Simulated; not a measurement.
# BaAu4O: a trial structure relaxed, part 3 of 4

Where does this trial cell of BaAu4O go when cell and atoms are let free, and does the end survive a random kick?

DFT PBE, scalar-relativistic, plane waves, PAW. Earlier steps stand in the parts before.

## (5) Spin check on a coarse mesh

The input, input.yaml:

```yaml
crystal:
  lattice:
    - [0.0, 3.9782926068, 3.9782926068]
    - [3.9782926068, 0.0, 3.9782926068]
    - [3.9782926068, 3.9782926068, 0.0]
  atoms:
    - { symbol: Ba, position: [0.0, 0.0, 0.0] }
    - { symbol: Au, position: [0.6243539225, 0.6243539225, 0.1269382324], spin: 1.0 }
    - { symbol: Au, position: [0.6243539225, 0.1269382324, 0.6243539225], spin: 1.0 }
    - { symbol: Au, position: [0.1269382324, 0.6243539225, 0.6243539225], spin: 1.0 }
    - { symbol: Au, position: [0.6243539225, 0.6243539225, 0.6243539225], spin: 1.0 }
    - { symbol: O, position: [0.25, 0.25, 0.25] }
basis:
  ecutwfc: 420
kpoints:
  mp_grid: { grid: [4, 4, 4] }
hamiltonian:
  xc: pbe
scf:
  occupations: { method: gaussian, width: 0.1 }
  lower_state_search: "off"
output:
  forces: true
  stress: true
  eigenvalues: true
  populations: true
magnetization:
  spin_polarized: true
```

Run with:

```sh
> dft run input.yaml --threads 1 --pin off --max-ram 2048MiB --backend cpu --events-out ev --progress --plain --runs-dir out
```

Output, shortened:

```text
[...]
SCF converged after 17 iterations
Magnetization: 0.0000 μB (46.0000 up, 46.0000 down)
Absolute magnetization: 0.0000 μB (∫|ρ↑−ρ↓|, with the PAW one-centre terms)
Spin contamination: 0.0000 ħ² per cell (⟨S²⟩ above its minimum at these occupations)
[...]
        0.000000       0.005947      -0.000000
        0.000000      -0.000000       0.005947
  P = ⅓ Tr σ = 0.0059 GPa (0.059 kbar)
--- Band table (eV; the first three rows and the last of 16) ---
[...]
--- Löwdin populations: 6 sites ---
  site symbol       q [e]    m [muB]
     0     Ba      8.5176    -0.0000
     1     Au     18.9163    -0.0000
     2     Au     18.9163    -0.0000
     3     Au     18.9163    -0.0000
     4     Au     18.9163    -0.0000
     5      O      6.9137     0.0000
  spilling = 0.009820 (of n_electrons = 92.000000)
```

Run time: 23 s. Hardware: 1 thread of Arm Neoverse V1, shared host; peak memory 0.4 GiB.

By site:

```tsv
atom	Löwdin electrons
Ba1	8.52
Au2	18.92
Au3	18.92
Au4	18.92
Au5	18.92
O6	6.91
```

The Löwdin counts miss 0.90 of the 92 electrons, which the atomic orbitals do not span, so they are no charges.

The same cell is solved with trial moments on Au. The largest site moment that stays is 0.00 μB and the cell's total 0.00 μB. The workflow keeps spin only above 0.25 μB on a site, so the next run goes without spin.

## (6) Final relaxation

The end of the coarse run is made exact in the group found at a tolerance of 0.06 Å and reduced to its primitive cell.

The input, input.yaml:

```yaml
crystal:
  lattice:
    - [0.0, 3.9782926068, 3.9782926068]
    - [3.9782926068, 0.0, 3.9782926068]
    - [3.9782926068, 3.9782926068, 0.0]
  atoms:
    - { symbol: Ba, position: [0.0, 0.0, 0.0] }
    - { symbol: Au, position: [0.6243539225, 0.6243539225, 0.1269382324] }
    - { symbol: Au, position: [0.6243539225, 0.1269382324, 0.6243539225] }
    - { symbol: Au, position: [0.1269382324, 0.6243539225, 0.6243539225] }
    - { symbol: Au, position: [0.6243539225, 0.6243539225, 0.6243539225] }
    - { symbol: O, position: [0.25, 0.25, 0.25] }
basis:
  ecutwfc: 420
kpoints:
  mp_grid: { grid: [8, 8, 8] }
hamiltonian:
  xc: pbe
scf:
  occupations: { method: gaussian, width: 0.1 }
output:
  forces: true
  stress: true
  eigenvalues: true
relax:
  adjacent_minimum: "off"
  f_tol: 0.01
  max_steps: 80
  cell: { stress_tol: 0.05 }
```

Run with:

```sh
> dft run input.yaml --threads 1 --pin off --max-ram 2048MiB --backend cpu --events-out ev --progress --plain --runs-dir out
```

Output:

```text
Warning: RAYON_NUM_THREADS=1 ignored (pool sized by the plan → 1); use --threads N
Engine: dft, aarch64-unknown-linux-gnu
Pseudopotentials: kind: paw
Pseudopotential: Ba, paw, valence charge 10, recommended cutoff 420 eV (normal), Ba.paw
Pseudopotential: Au, paw, valence charge 19, recommended cutoff 420 eV (normal), Au.paw
Pseudopotential: O, paw, valence charge 6, recommended cutoff 420 eV (normal), O.paw
Functional definition: PBE
  parameter kappa = 0.804
  parameter beta = 0.06672455060314922
  exchange = pbe_x(kappa = kappa, mu = beta*pi^2/3)
  correlation = pbe_c(beta = beta)
Crystal: 6 atoms, lattice volume = 125.927 Å³
Basis set: ecut = 420 eV, 2445 PW (Γ), exchange–correlation on 80×80×80 points (8 copies of the dense FFT grid, shifted against one another)
Bands: 56, of which v1, the nominal top of the filled ones, is band 46 counted from 1 (45 counted from 0)
Symmetry: 24 space group operations
Space group: F-43m (ITA 216), of the structure as read, at distance tolerance 5.0e-5 Å
k-points: 29 of 512 (time reversal used)
Non-local potential: Ba, projectors of the file, l = 0: 3, l = 1: 2, l = 2: 2, l = 3: 2
Non-local potential: Au, projectors of the file, l = 0: 3, l = 1: 2, l = 2: 2, l = 3: 1
Non-local potential: O, projectors of the file, l = 0: 2, l = 1: 2, l = 2: 1
PAW form: soft (Blöchl's): semilocal exchange-correlation on the pseudo side does not see the compensation charge
PAW one-centre angular grid: Ba, 194 points (default); XC on 64 Gauss nodes
PAW one-centre angular grid: Au, 590 points (default); XC on 64 Gauss nodes
PAW one-centre angular grid: O, 110 points (default); XC on 64 Gauss nodes
Initial density: superposition of atomic densities (neutral atoms: chi_scale 0, normalization atom), corrected by the library's trained network
Initial wavefunctions: pseudopotential atomic-orbital guess
Functional: x = pbe(κ = 0.804, μ = 0.2195149727645171), c = pbe(β = 0.06672455060314922)
SCF iter   1: F=—  HF=-59113.466512 eV  |F-HF|=—  |Δ(HF+E_count)|=         —  Δρ=1.36e-2  dr2=4.09e-1  ethr=1.77e-3  ⟨swp⟩=8.3  Hψ=6999  notcnv=0  defer=32
preconditioner: auto → Resta (q_TF=auto, 2.589 Å⁻¹)  ε∞=8.6  [insulator: Δε(μ)=0.390 eV  Ē_g=9.149 eV  σ=0.100 eV  W_gap=0.97  n_scr=26 (ndim 8)  ℏωp=25.2 eV  f_vac=0.000  D(μ)=0.13/eV (n_scr^D=0)  ε∞_Penn≈8.6]
SCF iter   2: F=—  HF=-59113.440807 eV  |F-HF|=—  |Δ(HF+E_count)|=   2.57e-2  Δρ=5.02e-3  dr2=6.84e-2  ethr=4.44e-4  ⟨swp⟩=1.9  Hψ=1969  notcnv=0  defer=44
SCF iter   3: F=—  HF=-59113.434216 eV  |F-HF|=—  |Δ(HF+E_count)|=   6.59e-3  Δρ=6.51e-4  dr2=1.35e-3  ethr=7.43e-5  ⟨swp⟩=1.6  Hψ=1750  notcnv=0  defer=44
SCF iter   4: F=—  HF=-59113.433799 eV  |F-HF|=—  |Δ(HF+E_count)|=   4.17e-4  Δρ=3.10e-4  dr2=1.30e-4  ethr=1.47e-6  ⟨swp⟩=2.1  Hψ=2842  notcnv=0  defer=44
SCF iter   5: F=—  HF=-59113.433782 eV  |F-HF|=—  |Δ(HF+E_count)|=   1.71e-5  Δρ=8.12e-5  dr2=9.51e-6  ethr=1.41e-7  ⟨swp⟩=2.0  Hψ=2427  notcnv=0  defer=44
SCF iter   6: F=—  HF=-59113.433826 eV  |F-HF|=—  |Δ(HF+E_count)|=   4.38e-5  Δρ=1.31e-5  dr2=2.70e-7  ethr=1.03e-8  ⟨swp⟩=2.0  Hψ=2817  notcnv=0  defer=44
SCF iter   7: F=-59113.433826 eV  HF=-59113.433826 eV  |F-HF|=1.66e-8  |Δ(HF+E_count)|=   6.99e-8  Δρ=4.10e-6  dr2=2.89e-8  ethr=1.09e-10  ⟨swp⟩=12.0  Hψ=8502  notcnv=0
SCF 1 converged in 7 iterations: F = -59113.433826 eV  dr2 = 2.89e-8
relax step   1: F+E_penalty+E_count = -59113.43382571 eV  Δ(F+E_penalty+E_count) = +0.000e0 eV  max|allowed force component| = 6.886e-3 eV/Å  Δτ_max = 0.0000 Å  P = -0.061 GPa  Ω = 125.927 Å³  (7 SCF iters, dr2 threshold 1.00e-7 eV, accepted)
Crystal: 6 atoms, lattice volume = 125.729 Å³
Initial density: handed on by an earlier stage of this run
Initial wavefunctions: those handed on with the density
iter 1 solved again at ethr=6.92e-8 eV; its pass at ethr=3.10e-3 eV (dr2=6.36e-5 eV) is discarded
SCF iter   1: F=—  HF=-59113.433972 eV  |F-HF|=—  |Δ(HF+E_count)|=         —  Δρ=2.04e-4  dr2=9.69e-5  ethr=6.92e-8  ⟨swp⟩=3.0  Hψ=7251  notcnv=0
preconditioner: auto → Resta (q_TF=auto, 2.590 Å⁻¹)  ε∞=8.6  [insulator: Δε(μ)=0.473 eV  Ē_g=9.124 eV  σ=0.100 eV  W_gap=0.98  n_scr=26 (ndim 8)  ℏωp=25.2 eV  f_vac=0.000  D(μ)=0.13/eV (n_scr^D=0)  ε∞_Penn≈8.6]
SCF iter   2: F=—  HF=-59113.433965 eV  |F-HF|=—  |Δ(HF+E_count)|=   6.44e-6  Δρ=1.00e-4  dr2=2.81e-5  ethr=6.92e-8  ⟨swp⟩=1.6  Hψ=2038  notcnv=0
SCF iter   3: F=—  HF=-59113.433946 eV  |F-HF|=—  |Δ(HF+E_count)|=   1.90e-5  Δρ=2.35e-5  dr2=2.16e-6  ethr=3.06e-8  ⟨swp⟩=2.1  Hψ=2579  notcnv=0
SCF iter   4: F=—  HF=-59113.433960 eV  |F-HF|=—  |Δ(HF+E_count)|=   1.35e-5  Δρ=8.52e-6  dr2=1.15e-7  ethr=2.35e-9  ⟨swp⟩=2.0  Hψ=2915  notcnv=0
iter 5 did not close the SCF: its close was put off for the readings that it lacked (scf_convergence_deferred on its scf_iter line)
SCF iter   5: F=-59113.433960 eV  HF=-59113.433960 eV  |F-HF|=1.20e-9  |Δ(HF+E_count)|=   1.63e-8  Δρ=1.93e-6  dr2=5.01e-9  ethr=1.25e-10  ⟨swp⟩=2.1  Hψ=2629  notcnv=0
SCF iter   6: F=-59113.433960 eV  HF=-59113.433960 eV  |F-HF|=6.55e-11  |Δ(HF+E_count)|=  6.84e-10  Δρ=3.34e-7  dr2=1.42e-10  ethr=5.44e-12  ⟨swp⟩=4.0  Hψ=6698  notcnv=0
SCF 2 converged in 6 iterations: F = -59113.433960 eV  dr2 = 1.42e-10
relax step   2: F+E_penalty+E_count = -59113.43395970 eV  Δ(F+E_penalty+E_count) = -1.340e-4 eV  max|allowed force component| = 1.123e-2 eV/Å  Δτ_max = 0.0012 Å  P = +0.073 GPa  Ω = 125.729 Å³  energy of the carried Pulay correction = +1.598e-4 eV  (6 SCF iters, dr2 threshold 9.30e-9 eV, rejected (line search))
Crystal: 6 atoms, lattice volume = 125.838 Å³
iter 1 solved again at ethr=2.16e-8 eV; its pass at ethr=3.10e-3 eV (dr2=1.99e-5 eV) is discarded
SCF iter   1: F=—  HF=-59113.433990 eV  |F-HF|=—  |Δ(HF+E_count)|=         —  Δρ=1.16e-4  dr2=3.00e-5  ethr=2.16e-8  ⟨swp⟩=3.0  Hψ=7110  notcnv=0
preconditioner: auto → Resta (q_TF=auto, 2.590 Å⁻¹)  ε∞=8.6  [insulator: Δε(μ)=0.473 eV  Ē_g=9.123 eV  σ=0.100 eV  W_gap=0.98  n_scr=26 (ndim 8)  ℏωp=25.2 eV  f_vac=0.000  D(μ)=0.13/eV (n_scr^D=0)  ε∞_Penn≈8.6]
SCF iter   2: F=—  HF=-59113.433989 eV  |F-HF|=—  |Δ(HF+E_count)|=   4.77e-7  Δρ=5.72e-5  dr2=8.59e-6  ethr=2.16e-8  ⟨swp⟩=1.5  Hψ=2062  notcnv=0
SCF iter   3: F=—  HF=-59113.433977 eV  |F-HF|=—  |Δ(HF+E_count)|=   1.19e-5  Δρ=1.29e-5  dr2=6.42e-7  ethr=9.34e-9  ⟨swp⟩=2.1  Hψ=2584  notcnv=0
SCF iter   4: F=—  HF=-59113.433927 eV  |F-HF|=—  |Δ(HF+E_count)|=   5.07e-5  Δρ=4.59e-6  dr2=3.54e-8  ethr=6.98e-10  ⟨swp⟩=2.0  Hψ=2904  notcnv=0
SCF iter   5: F=—  HF=-59113.433927 eV  |F-HF|=—  |Δ(HF+E_count)|=   5.74e-9  Δρ=1.05e-6  dr2=1.46e-9  ethr=3.85e-11  ⟨swp⟩=2.1  Hψ=2586  notcnv=0
SCF iter   6: F=-59113.433927 eV  HF=-59113.433927 eV  |F-HF|=3.64e-11  |Δ(HF+E_count)|=  2.04e-10  Δρ=1.85e-7  dr2=4.43e-11  ethr=1.00e-12  ⟨swp⟩=4.7  Hψ=7863  notcnv=0
SCF 3 converged in 6 iterations: F = -59113.433927 eV  dr2 = 4.43e-11
relax step   3: F+E_penalty+E_count = -59113.43392655 eV  Δ(F+E_penalty+E_count) = -1.008e-4 eV  max|allowed force component| = 9.845e-6 eV/Å  Δτ_max = 0.0005 Å  P = -0.001 GPa  Ω = 125.838 Å³  energy of the carried Pulay correction = +7.225e-5 eV  (6 SCF iters, accepted)
Initial wavefunctions: pseudopotential atomic-orbital guess (no wavefunctions were taken with the density)
iter 1 solved again at ethr=5.43e-6 eV; its pass at ethr=3.10e-3 eV (dr2=5.00e-3 eV) is discarded
SCF iter   1: F=—  HF=-59113.433977 eV  |F-HF|=—  |Δ(HF+E_count)|=         —  Δρ=2.37e-6  dr2=7.98e-9  ethr=5.43e-6  ⟨swp⟩=3.0  Hψ=10891  notcnv=0
eigensolver tolerance schedule: the retry pair's looser diagonalisation over-reported the residual by 626409.48 of it (diagonalisation noise at an unbounded share of the residual, at the tolerance the schedule requests for it); recorded, not acted on — ethr = c·dr2/N_el stays at c = 1.0e-1
preconditioner: auto → Resta (q_TF=auto, 2.590 Å⁻¹)  ε∞=8.6  [insulator: Δε(μ)=0.472 eV  Ē_g=9.122 eV  σ=0.100 eV  W_gap=0.98  n_scr=26 (ndim 8)  ℏωp=25.2 eV  f_vac=0.000  D(μ)=0.13/eV (n_scr^D=0)  ε∞_Penn≈8.6]
SCF iter   2: F=—  HF=-59113.433915 eV  |F-HF|=—  |Δ(HF+E_count)|=   6.15e-5  Δρ=1.29e-6  dr2=2.18e-9  ethr=8.67e-12  ⟨swp⟩=5.2  Hψ=5664  notcnv=0
SCF iter   3: F=—  HF=-59113.433915 eV  |F-HF|=—  |Δ(HF+E_count)|=  3.93e-10  Δρ=8.25e-7  dr2=9.12e-10  ethr=2.37e-12  ⟨swp⟩=1.6  Hψ=1693  notcnv=0
SCF iter   4: F=—  HF=-59113.433915 eV  |F-HF|=—  |Δ(HF+E_count)|=  1.46e-10  Δρ=3.22e-7  dr2=1.53e-10  ethr=1.00e-12  ⟨swp⟩=2.6  Hψ=2668  notcnv=0
iter 5 did not close the SCF: its close was put off for the readings that it lacked (scf_convergence_deferred on its scf_iter line)
SCF iter   5: F=-59113.433915 eV  HF=-59113.433915 eV  |F-HF|=7.28e-11  |Δ(HF+E_count)|=  1.46e-11  Δρ=1.89e-7  dr2=5.53e-11  ethr=1.00e-12  ⟨swp⟩=1.0  Hψ=1624  notcnv=0
iter 6 did not close the SCF: its close was put off for the readings that it lacked (scf_convergence_deferred on its scf_iter line)
SCF iter   6: F=-59113.433915 eV  HF=-59113.433915 eV  |F-HF|=1.46e-11  |Δ(HF+E_count)|=  1.46e-11  Δρ=1.01e-7  dr2=1.61e-11  ethr=1.00e-12  ⟨swp⟩=1.1  Hψ=1626  notcnv=0
iter 7 did not close the SCF: its close was put off for the readings that it lacked (scf_convergence_deferred on its scf_iter line)
SCF iter   7: F=-59113.433915 eV  HF=-59113.433915 eV  |F-HF|=2.91e-11  |Δ(HF+E_count)|=  1.46e-11  Δρ=6.51e-8  dr2=6.64e-12  ethr=1.00e-12  ⟨swp⟩=1.3  Hψ=1639  notcnv=0
iter 8 did not close the SCF: its close was put off for the readings that it lacked (scf_convergence_deferred on its scf_iter line)
SCF iter   8: F=-59113.433915 eV  HF=-59113.433915 eV  |F-HF|=7.28e-12  |Δ(HF+E_count)|=  7.28e-12  Δρ=4.04e-8  dr2=2.52e-12  ethr=1.00e-12  ⟨swp⟩=1.4  Hψ=1648  notcnv=0
SCF iter   9: F=-59113.433915 eV  HF=-59113.433915 eV  |F-HF|=1.46e-11  |Δ(HF+E_count)|=  2.18e-11  Δρ=1.18e-8  dr2=2.13e-13  ethr=1.00e-12  ⟨swp⟩=3.7  Hψ=5221  notcnv=0
SCF 4 converged in 9 iterations: F = -59113.433915 eV  dr2 = 2.13e-13
relax step   4: F+E_penalty+E_count = -59113.43391519 eV  Δ(F+E_penalty+E_count) = +1.136e-5 eV  max|allowed force component| = 9.805e-6 eV/Å  Δτ_max = 0.0000 Å  P = -0.001 GPa  Ω = 125.838 Å³  stress off target by 1.34e-3 GPa  SCF on the basis re-selected at this cell (its energy is not comparable with the rows above)  (9 SCF iters)
basis re-selected at this cell: Δ(F+E_penalty+E_count) = +1.136e-5 eV, ΔP = -0.001 GPa vs the last step (what re-selecting the basis moved, of the pressure what is left beyond the Pulay correction that the steps carried, after the strain that the cell walked since its last selection, with what the two solves' SCF thresholds leave and, on support functions, any second-order correction that the steps lacked; it is no measure of the basis error at this ecutwfc). This SCF's stress stands 1.34e-3 GPa from its target on what of the cell is left free (relax.cell.stress_tol is 5.00e-2 GPa) and its largest allowed force component is 9.81e-6 eV/Å (relax.f_tol is 1.00e-2 eV/Å): within both
SCF converged after 9 iterations
Free energy (F): -59113.433915 eV
Harris-Foulkes:  -59113.433915 eV  (|F-HF|=1.46e-11)
Internal energy: -59113.433246 eV  (E = F + TS)
E sigma→0 (E₀):  -59113.433581 eV
Entropy (-TS):   -0.000669 eV (-0.112 meV/atom)
Fermi energy:    13.612500 eV
--- Per-component energies (eV) ---
  E_band       = -1295.216354
  E_kinetic    = 2758.360441
  E_local      = -10685.137066  (includes V_loc(G=0)·N_el)
  E_nonlocal   = 400.109187
  E_hartree    = 4538.658973
  E_xc         = -1152.718853
  E_vxc        = -1328.746056  (∫ρ·V_xc dr)
  E_paw        = -44209.200253  (= ΣΔE_a)
  E_vpaw       = -1517.128722  (= ΣTr[D̂ρ^β])
  E_aug_tail   = 0.007868  (compensation charges beyond the density's cutoff)
  E_ewald      = -10763.513544
  E_smearing   = -0.000669  (= −TS)
  E_closure    = 0.000000  (closes the sum)
  Σ components = -59113.433915   (vs F -59113.433915, Δ=0.00e0)
--- Forces (eV/Å), atoms counted from 1 ---
  atom   1  Ba    -0.00000000    -0.00000000     0.00000000
  atom   2  Au     0.00000981     0.00000981    -0.00000981
  atom   3  Au     0.00000981    -0.00000981     0.00000981
  atom   4  Au    -0.00000981     0.00000981     0.00000981
  atom   5  Au    -0.00000981    -0.00000981    -0.00000981
  atom   6  O     -0.00000000     0.00000000     0.00000000
  max |Σ_I F_I| component: 2.48e-16 eV/Å
--- Stress (GPa, compression-positive) ---
       -0.001341       0.000000       0.000000
        0.000000      -0.001341      -0.000000
        0.000000      -0.000000      -0.001341
  P = ⅓ Tr σ = -0.0013 GPa (-0.013 kbar)
--- Band table (eV; the first three rows and the last of 29) ---
  k-point 0: bands = ["-91.7168", "-91.7048", "-91.7048", "-91.7048", "-43.4239", "-43.2451", "-43.2451", "-43.2451", "-43.1415", "-43.1415", "-43.0919", "-43.0919", "-43.0919", "-43.0570", "-43.0570", "-43.0570", "-13.4134", "-1.7002", "1.1787", "1.1787", "1.1787", "5.3410", "7.5180", "7.5180", "7.5180", "8.3030", "8.3030", "8.4458", "9.0695", "9.0695", "9.0695", "10.5892", "10.5892", "10.5892", "10.6349", "10.6349", "10.6349", "10.6843", "10.6843", "12.1502", "12.1502", "12.1502", "12.4828", "12.4828", "12.4828", "13.8020", "15.3792", "15.3792", "15.8463", "15.8463", "15.8463", "17.1179", "17.1179", "17.1179", "21.7351", "21.7351"]
  k-point 1: bands = ["-91.7165", "-91.7051", "-91.7048", "-91.7048", "-43.4179", "-43.2465", "-43.2432", "-43.2432", "-43.1401", "-43.1401", "-43.0967", "-43.0925", "-43.0925", "-43.0598", "-43.0598", "-43.0570", "-13.4127", "-1.7024", "1.1672", "1.1800", "1.1800", "5.4554", "7.5531", "7.5885", "7.5885", "8.3445", "8.3445", "8.4771", "9.0960", "9.0960", "9.1112", "10.4898", "10.5032", "10.5032", "10.5838", "10.6189", "10.6189", "10.6850", "10.6850", "11.8260", "11.8260", "12.1501", "12.4712", "12.5534", "12.5534", "13.2801", "15.4001", "15.4001", "15.6088", "15.9091", "15.9091", "17.4683", "17.4683", "17.8829", "21.2709", "21.2709"]
  k-point 2: bands = ["-91.7156", "-91.7060", "-91.7048", "-91.7048", "-43.4020", "-43.2507", "-43.2383", "-43.2383", "-43.1359", "-43.1359", "-43.1089", "-43.0951", "-43.0951", "-43.0664", "-43.0664", "-43.0570", "-13.4110", "-1.7072", "1.1372", "1.1830", "1.1830", "5.7610", "7.6774", "7.7592", "7.7592", "8.4905", "8.4905", "8.5954", "9.1843", "9.1843", "9.2019", "10.0878", "10.2754", "10.2754", "10.5625", "10.5625", "10.5710", "10.6570", "10.6570", "11.2201", "11.2201", "11.7214", "12.1500", "12.6179", "12.6179", "13.0794", "15.3029", "15.3939", "15.3939", "16.1768", "16.1768", "18.2049", "18.2049", "19.1165", "20.7095", "20.7095"]
  k-point 28: bands = ["-91.7112", "-91.7104", "-91.7048", "-91.7048", "-43.3259", "-43.3154", "-43.2167", "-43.2163", "-43.1333", "-43.1306", "-43.1145", "-43.1120", "-43.0896", "-43.0870", "-43.0754", "-43.0752", "-13.4069", "-1.7137", "1.0971", "1.1522", "1.2008", "7.3119", "7.3806", "8.2765", "8.3248", "8.8043", "8.9568", "9.0085", "9.0427", "9.3181", "9.5130", "9.5458", "9.7255", "9.8302", "9.9361", "10.0254", "10.1391", "10.3652", "10.5308", "10.5348", "10.6877", "11.0689", "11.1460", "12.1839", "12.8624", "13.2635", "13.9742", "14.4708", "17.2901", "17.3512", "18.0774", "18.0859", "18.8916", "20.2325", "20.3422", "20.7910"]
--- Relaxed structure (3 steps of the walk, 2 accepted, 1 SCFs on fresh bases) ---
  F+E_penalty+E_count = -59113.43391519 eV   max|allowed force component| = 9.805e-6 eV/Å   (the final SCF, on the basis selected at the relaxed cell)
  cell:  # Å, volume = 125.8378 Å³
    - [3.821529024671693e-35, 3.977348587082363, 3.977348587082363]
    - [3.977348587082363, -7.133520846053826e-34, 3.977348587082363]
    - [3.977348587082363, 3.977348587082363, -6.751367943586657e-34]
  atoms:
    - { symbol: Ba, position: [8.093105144050207e-18, 8.09310514405021e-18, 8.095376223379219e-18] }
    - { symbol: Au, position: [0.6243884673767671, 0.6243884673767671, 0.12683459786969886] }
    - { symbol: Au, position: [0.6243884673767671, 0.12683459786969886, 0.624388467376767] }
    - { symbol: Au, position: [0.12683459786969886, 0.6243884673767671, 0.624388467376767] }
    - { symbol: Au, position: [0.6243884673767671, 0.6243884673767671, 0.6243884673767671] }
    - { symbol: O, position: [0.24999999999999997, 0.24999999999999997, 0.24999999999999997] }
```

It took 92 s on 1 thread of Arm Neoverse V1, shared host; peak memory 0.46 GiB.

The steps of the relaxation:

| step | E - E(step 1) (eV/cell) | largest force component (eV/Å) | pressure (GPa) | volume (Å³) |
| --- | --- | --- | --- | --- |
| 1 | 0.0000 | 0.0069 | -0.06 | 125.93 |
| 2 | -0.0001 | 0.0112 | 0.07 | 125.73 |
| 3 | -0.0001 | 0.0000 | 0.00 | 125.84 |
| 4 | -0.0001 | 0.0000 | 0.00 | 125.84 |

Step 1 is the start. Step 4 repeats the geometry before it on a plane-wave basis chosen anew for that cell, so its energy need not be comparable with the rows above. Step 2 was tried and not accepted.

Lengths and angles in the start's conventional setting:

|  | before | after | change |
| --- | --- | --- | --- |
| a (Å) | 7.957 | 7.955 | 0.0 % |
| b (Å) | 7.957 | 7.955 | 0.0 % |
| c (Å) | 7.957 | 7.955 | 0.0 % |
| volume (Å³/atom) | 20.99 | 20.97 | -0.1 % |
| shortest distance (Å) | 2.799 | 2.799 | 0.0 % |
| space group (0.01 Å) | F-43m | F-43m | same |

The run keeps the 24 symmetry operations of the start, so it could not have lowered the symmetry.

(Continued in part 4 of 4.)
